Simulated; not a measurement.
# C₂H₆BClO: a spread of methods and bases

How do the results and run time of C₂H₆BClO respond when the settings are drawn wide?

Computed with an electronic-structure code, Gaussian basis. Level: the settings change from run to run.

## 1. The relaxed structure

An earlier PBE0-D4 in a triple-zeta def2 set relaxation fixed the geometry.

SMILES `CCB(O)Cl`, 11 atoms, charge 0, spin multiplicity 1.

Atoms are counted from 1 here; the program's logs count them from 0.

Bond lengths: C1–C2 1.524 Å, C1–H6 1.091 Å, C1–H7 1.092 Å, C1–H8 1.092 Å, C2–B3 1.570 Å, C2–H9 1.100 Å, C2–H10 1.098 Å, B3–O4 1.351 Å, B3–Cl5 1.769 Å, O4–H11 0.961 Å. Angles: C2–C1–H6 111.0°, C2–C1–H7 111.4°, C2–C1–H8 111.3°, H6–C1–H7 108.0°, H6–C1–H8 107.2°, H7–C1–H8 107.7°, C1–C2–B3 116.7°, C1–C2–H9 109.2°, C1–C2–H10 110.2°, B3–C2–H9 105.7°, B3–C2–H10 109.3°, H9–C2–H10 104.9°, C2–B3–O4 123.9°, C2–B3–Cl5 120.9°, O4–B3–Cl5 115.1°, B3–O4–H11 112.7°.

## 2. rPW86-PBE/def2-SVP

This run has charge -1, multiplicity 2, atoms shaken by 0.03 Å, a grid of angular degree 11, D3(BJ) dispersion.

in.yaml

```yaml
crystal:
  periodic: [false, false, false]
  atoms:
    - {symbol: C, position_ang: [-0.820745, 0.001758, -1.161732]}
    - {symbol: C, position_ang: [0.049167, -0.484649, -0.044388]}
    - {symbol: B, position_ang: [0.755054, 0.472270, 0.810171]}
    - {symbol: O, position_ang: [1.127401, 0.340266, 2.120370]}
    - {symbol: Cl, position_ang: [1.241084, 2.109471, 0.146256]}
    - {symbol: H, position_ang: [-0.297826, 0.625617, -1.861453]}
    - {symbol: H, position_ang: [-1.295331, -0.782259, -1.743707]}
    - {symbol: H, position_ang: [-1.725520, 0.614373, -0.704326]}
    - {symbol: H, position_ang: [0.787337, -1.194785, -0.493011]}
    - {symbol: H, position_ang: [-0.513741, -1.155171, 0.560933]}
    - {symbol: H, position_ang: [0.814977, -0.594226, 2.469828]}
basis:
  gaussian: {orbitals: def2-SVP, final_grid: {core_spheres: 5, valence_spheres: 4, degree: 11}}
total_charge: -1
magnetization: {spin_polarized: true, initial_magnetization: 1}
hamiltonian: {xc: {name: rPW86-PBE}, dispersion: d3bj}
```

Launch:

```sh
> dft run in.yaml --threads 4 --pin off --events-out ev --progress --plain --max-ram 10444MiB
```

Standard output:

```text
Functional definition: rPW86-PBE
  name "rPW86-PBE"
  cite "Murray, Lee & Langreth, J. Chem. Theory Comput. 5, 2754 (2009) doi:10.1021/ct900365q"
  cite "Perdew, Burke & Ernzerhof, Phys. Rev. Lett. 77, 3865 (1996) doi:10.1103/PhysRevLett.77.3865"
  parent pbe
  exchange = rpw86_x
  correlation = pbe_c
1156 factors; their error is unknown
mean field evaluation 1: about -17423.4605 eV, gradient 4.0e1 eV
mean field evaluation 2: about -17405.0565 eV, gradient 7.1e1 eV
mean field evaluation 4: about -17430.1825 eV, gradient 1.3e1 eV
mean field evaluation 8: about -17431.2003 eV, gradient 5.5e0 eV
mean field evaluation 16: about -17431.4726 eV, gradient 7.4e-2 eV
mean field evaluation 32: about -17431.0386 eV, gradient 5.5e0 eV
mean field -17431.42599490 eV, -640.5930898676 hartree, gradient 1.5e-5 eV, S^2 0.752547; 4 other end points of the search recorded, 0 dependent functions left out
reference -17431.42607123 eV, -640.5930926726 hartree; 25, 24 occupied and 79, 80 virtual orbitals, 1156 factors
Total energy: -17431.65341593 eV, -640.6014474364 hartree
```

It took 2.8 s on 4 threads of AMD EPYC 7B13, shared host.

⟨S²⟩ 0.753.

## 3. CAM-B3LYP/def2-SVPD

This run has charge -1, multiplicity 2, restricted open-shell orbitals, the search for lower states set to light.

in.yaml

```yaml
crystal:
  periodic: [false, false, false]
  atoms:
    - {symbol: C, position_ang: [-0.883977, 0.002053, -1.161803]}
    - {symbol: C, position_ang: [0.025650, -0.534506, -0.062600]}
    - {symbol: B, position_ang: [0.770672, 0.529079, 0.819427]}
    - {symbol: O, position_ang: [1.130703, 0.323812, 2.104964]}
    - {symbol: Cl, position_ang: [1.249085, 2.092994, 0.145333]}
    - {symbol: H, position_ang: [-0.330979, 0.646212, -1.847272]}
    - {symbol: H, position_ang: [-1.326468, -0.809474, -1.743372]}
    - {symbol: H, position_ang: [-1.700357, 0.597013, -0.745906]}
    - {symbol: H, position_ang: [0.815490, -1.152233, -0.515409]}
    - {symbol: H, position_ang: [-0.530879, -1.220293, 0.589022]}
    - {symbol: H, position_ang: [0.846462, -0.531557, 2.438316]}
basis:
  gaussian: {orbitals: def2-SVPD}
total_charge: -1
magnetization: {spin_polarized: false, initial_magnetization: 1}
hamiltonian: {xc: {name: CAM-B3LYP}}
scf: {lower_state_search: light}
output: {forces: true}
```

Same command.

Standard output (excerpt; [...] marks lines left out):

```text
Functional definition: CAM-B3LYP
  name "CAM-B3LYP"
  cite "Yanai, Tew & Handy, Chem. Phys. Lett. 393, 51 (2004) doi:10.1016/j.cplett.2004.06.011"
  cite "Iikura, Tsuneda, Yanai & Hirao, J. Chem. Phys. 115, 3540 (2001) doi:10.1063/1.1383587"
  cite "Becke, Phys. Rev. A 38, 3098 (1988) doi:10.1103/PhysRevA.38.3098"
  cite "Lee, Yang & Parr, Phys. Rev. B 37, 785 (1988) doi:10.1103/PhysRevB.37.785"
  cite "Vosko, Wilk & Nusair, Can. J. Phys. 58, 1200 (1980) doi:10.1139/p80-159"
[...]
  # Exact exchange under (alpha + beta erf(omega r))/r, Becke's under what is left of 1/r.
[...]
1342 factors; their error is unknown
552 factors; integrals over basis functions are off by at most 3.5e-5 eV
[...]
mean field -17410.82547050 eV, -639.8360345596 hartree, gradient 1.8e-5 eV, S^2 0.750000; 4 other end points of the search recorded, 0 dependent functions left out
[...]
Atom 1 at     0.025650    -0.534506    -0.062600 Å, force    -0.060189     0.268638    -0.134447 eV/Å
Atom 2 at     0.770672     0.529079     0.819427 Å, force    -0.305457    -0.886179     1.085094 eV/Å
Atom 3 at     1.130703     0.323812     2.104964 Å, force     0.220946     0.856621    -0.895660 eV/Å
Atom 4 at     1.249085     2.092994     0.145333 Å, force     0.263817     0.699116    -0.402047 eV/Å
Atom 5 at    -0.330979     0.646212    -1.847272 Å, force     0.102638     0.131975    -0.160755 eV/Å
Atom 6 at    -1.326468    -0.809474    -1.743372 Å, force    -0.107365    -0.231854    -0.145856 eV/Å
Atom 7 at    -1.700357     0.597013    -0.745906 Å, force    -0.168245     0.121346     0.110180 eV/Å
Atom 8 at     0.815490    -1.152233    -0.515409 Å, force     0.229748    -0.137693    -0.082979 eV/Å
Atom 9 at    -0.530879    -1.220293     0.589022 Å, force     0.007032    -0.007027     0.147320 eV/Å
Atom 10 at     0.846462    -0.531557     2.438316 Å, force    -0.242274    -0.827802     0.461265 eV/Å
Dipole moment:    -0.381352     0.257594    -1.042499 e Å
```

Wall time 6.5 s (4 threads of AMD EPYC 7B13, shared host); peak memory 0.71 GiB.

Largest force 1.434 eV/Å.

## 4. r2SCAN0/STO-3G

This run has multiplicity 3, a grid of angular degree 23, finite nuclei, a point charge of 0.50 e beside it.

Changes to in.yaml since step 3:

```diff
@@ -15,7 +15,5 @@
 basis:
-  gaussian: {orbitals: def2-SVPD}
-total_charge: -1
-magnetization: {spin_polarized: false, initial_magnetization: 1}
-hamiltonian: {xc: {name: CAM-B3LYP}}
-scf: {lower_state_search: light}
+  gaussian: {orbitals: STO-3G, final_grid: {core_spheres: 8, valence_spheres: 7, degree: 23}, nuclear_model: gaussian, point_charges: [{charge: 0.50, position_ang: [5.193, 0.961, -0.349]}]}
+magnetization: {spin_polarized: true, initial_magnetization: 2}
+hamiltonian: {xc: {name: r2SCAN0}}
 output: {forces: true}
```

Launched as before.

Standard output (excerpt; [...] marks lines left out):

```text
Functional definition: r2SCAN0
  name "r2SCAN0"
  cite "Bursch, Neugebauer, Ehlert & Grimme, J. Chem. Phys. 156, 134105 (2022) doi:10.1063/5.0086040"
  cite "Furness, Kaplan, Ning, Perdew & Sun, J. Phys. Chem. Lett. 11, 8208 (2020) doi:10.1021/acs.jpclett.0c02405"
  cite "Furness, Kaplan, Ning, Perdew & Sun, J. Phys. Chem. Lett. 11, 9248 (2020) doi:10.1021/acs.jpclett.0c03077"
  parent r2scan
[...]
460 factors; integrals over basis functions are off by at most 5.9e-5 eV
[...]
mean field -17212.53196099 eV, -632.5488824933 hartree, gradient 1.1e-5 eV, S^2 2.003582; 4 other end points of the search recorded, 0 dependent functions left out
[...]
reference -17212.53196560 eV, -632.5488826624 hartree; 25, 23 occupied and 10, 12 virtual orbitals, 460 factors
Total energy: -17212.53196560 eV, -632.5488826624 hartree
[...]
Atom 1 at     0.025650    -0.534506    -0.062600 Å, force    -0.583127    -1.556094    -0.253798 eV/Å
Atom 2 at     0.770672     0.529079     0.819427 Å, force    -0.369130     1.582947    -4.232717 eV/Å
Atom 3 at     1.130703     0.323812     2.104964 Å, force     1.074643     1.043903     4.727087 eV/Å
Atom 4 at     1.249085     2.092994     0.145333 Å, force     0.493909     1.459980    -0.976662 eV/Å
Atom 5 at    -0.330979     0.646212    -1.847272 Å, force     0.093678     0.007016    -0.039562 eV/Å
Atom 6 at    -1.326468    -0.809474    -1.743372 Å, force    -0.015238    -0.302140     0.011845 eV/Å
Atom 7 at    -1.700357     0.597013    -0.745906 Å, force    -0.071848    -0.003119     0.073326 eV/Å
Atom 8 at     0.815490    -1.152233    -0.515409 Å, force     0.166626    -0.299094    -0.400461 eV/Å
Atom 9 at    -0.530879    -1.220293     0.589022 Å, force    -0.236145    -0.000747     0.075277 eV/Å
Atom 10 at     0.846462    -0.531557     2.438316 Å, force    -0.255263    -2.667551     1.141903 eV/Å
Dipole moment:    -0.226320    -0.708174     0.274314 e Å
```

Wall time 2.1 s (4 threads of AMD EPYC 7B13, shared host).

Largest force 4.959 eV/Å, dipole 3.81 D, ⟨S²⟩ 2.004.

## 5. B2GP-PLYP/def2-mTZVP

Options: charge +1, multiplicity 2.

Changes to in.yaml since step 4:

```diff
@@ -15,5 +15,5 @@
 basis:
-  gaussian: {orbitals: STO-3G, final_grid: {core_spheres: 8, valence_spheres: 7, degree: 23}, nuclear_model: gaussian, point_charges: [{charge: 0.50, position_ang: [5.193, 0.961, -0.349]}]}
-magnetization: {spin_polarized: true, initial_magnetization: 2}
-hamiltonian: {xc: {name: r2SCAN0}}
-output: {forces: true}
+  gaussian: {orbitals: def2-mTZVP}
+total_charge: 1
+magnetization: {spin_polarized: true, initial_magnetization: 1}
+hamiltonian: {xc: {name: B2GP-PLYP}}
```

The command is unchanged.

Standard output (excerpt; [...] marks lines left out):

```text
Functional definition: B2GP-PLYP
  name "B2GP-PLYP"
  cite "Karton, Tarnopolsky, Lamère, Schatz & Martin, J. Phys. Chem. A 112, 12868 (2008) doi:10.1021/jp801805p"
  cite "Becke, Phys. Rev. A 38, 3098 (1988) doi:10.1103/PhysRevA.38.3098"
  cite "Lee, Yang & Parr, Phys. Rev. B 37, 785 (1988) doi:10.1103/PhysRevB.37.785"
[...]
1141 factors; integrals over basis functions are off by at most 1.0e-3 eV
[...]
mean field -17391.99921906 eV, -639.1441825799 hartree, gradient 8.8e-6 eV, S^2 0.758282; 6 other end points of the search recorded, 0 dependent functions left out
9 core orbitals not correlated: weight in the atoms' cores, before any rotation towards them, 1.000 or more for the frozen orbitals, at most 0.000 for the correlated occupied ones
reference -17391.99933909 eV, -639.1441869910 hartree; 15, 14 occupied and 97, 98 virtual orbitals, 1141 factors
second order -21.35437849 eV of doubles, -0.00000000 eV of singles
Total energy: -17399.68691535 eV, -639.4267002076 hartree
```

Wall time 7.5 s (4 threads of AMD EPYC 7B13, shared host); peak memory 0.46 GiB.

⟨S²⟩ 0.758.

## 6. r2SCAN/aug-cc-pVTZ

Options: charge -1, multiplicity 2, a grid of angular degree 11, rVV10 dispersion.

Changes to in.yaml since step 5:

```diff
@@ -15,5 +15,6 @@
 basis:
-  gaussian: {orbitals: def2-mTZVP}
-total_charge: 1
+  gaussian: {orbitals: aug-cc-pVTZ, final_grid: {core_spheres: 5, valence_spheres: 4, degree: 11}}
+total_charge: -1
 magnetization: {spin_polarized: true, initial_magnetization: 1}
-hamiltonian: {xc: {name: B2GP-PLYP}}
+hamiltonian: {xc: {name: r2SCAN}, dispersion: rvv10}
+output: {forces: true}
```

Same command.

Standard output (excerpt; [...] marks lines left out):

```text
Functional definition: r2SCAN+rVV10
  name "r2SCAN+rVV10"
  cite "Furness, Kaplan, Ning, Perdew & Sun, J. Phys. Chem. Lett. 11, 8208 (2020) doi:10.1021/acs.jpclett.0c02405"
  cite "Furness, Kaplan, Ning, Perdew & Sun, J. Phys. Chem. Lett. 11, 9248 (2020) doi:10.1021/acs.jpclett.0c03077"
  cite "Vydrov & Van Voorhis, J. Chem. Phys. 133, 244103 (2010) doi:10.1063/1.3521275"
  cite "Sabatini, Gorni & de Gironcoli, Phys. Rev. B 87, 041108(R) (2013) doi:10.1103/PhysRevB.87.041108"
  cite "Ning et al., Phys. Rev. B 106, 075422 (2022) doi:10.1103/PhysRevB.106.075422"
  parent "r2scan"
[...]
1576 factors; their error is unknown
[...]
mean field -17417.45219284 eV, -640.0795621139 hartree, gradient 1.2e-5 eV, S^2 0.750179; 10 other end points of the search recorded, 0 dependent functions left out
[...]
Atom 1 at     0.025650    -0.534506    -0.062600 Å, force     0.010867    -0.052027     0.024692 eV/Å
Atom 2 at     0.770672     0.529079     0.819427 Å, force    -0.315349    -0.654900     0.464158 eV/Å
Atom 3 at     1.130703     0.323812     2.104964 Å, force     0.290704     0.591691    -0.324818 eV/Å
Atom 4 at     1.249085     2.092994     0.145333 Å, force     0.185522     0.541141    -0.238230 eV/Å
Atom 5 at    -0.330979     0.646212    -1.847272 Å, force    -0.020833     0.014869    -0.030614 eV/Å
Atom 6 at    -1.326468    -0.809474    -1.743372 Å, force     0.019242    -0.014680     0.001151 eV/Å
Atom 7 at    -1.700357     0.597013    -0.745906 Å, force    -0.009057     0.038027     0.038078 eV/Å
Atom 8 at     0.815490    -1.152233    -0.515409 Å, force     0.038401    -0.031106     0.037937 eV/Å
Atom 9 at    -0.530879    -1.220293     0.589022 Å, force     0.075233     0.088471    -0.020699 eV/Å
Atom 10 at     0.846462    -0.531557     2.438316 Å, force    -0.163527    -0.549847     0.294680 eV/Å
Dipole moment:     0.340986     1.714414    -0.918807 e Å
```

It took 50 s on 4 threads of AMD EPYC 7B13, shared host; peak memory 2.3 GiB.

Largest force 0.862 eV/Å, ⟨S²⟩ 0.750.

(Continued in part 2 of 2.)
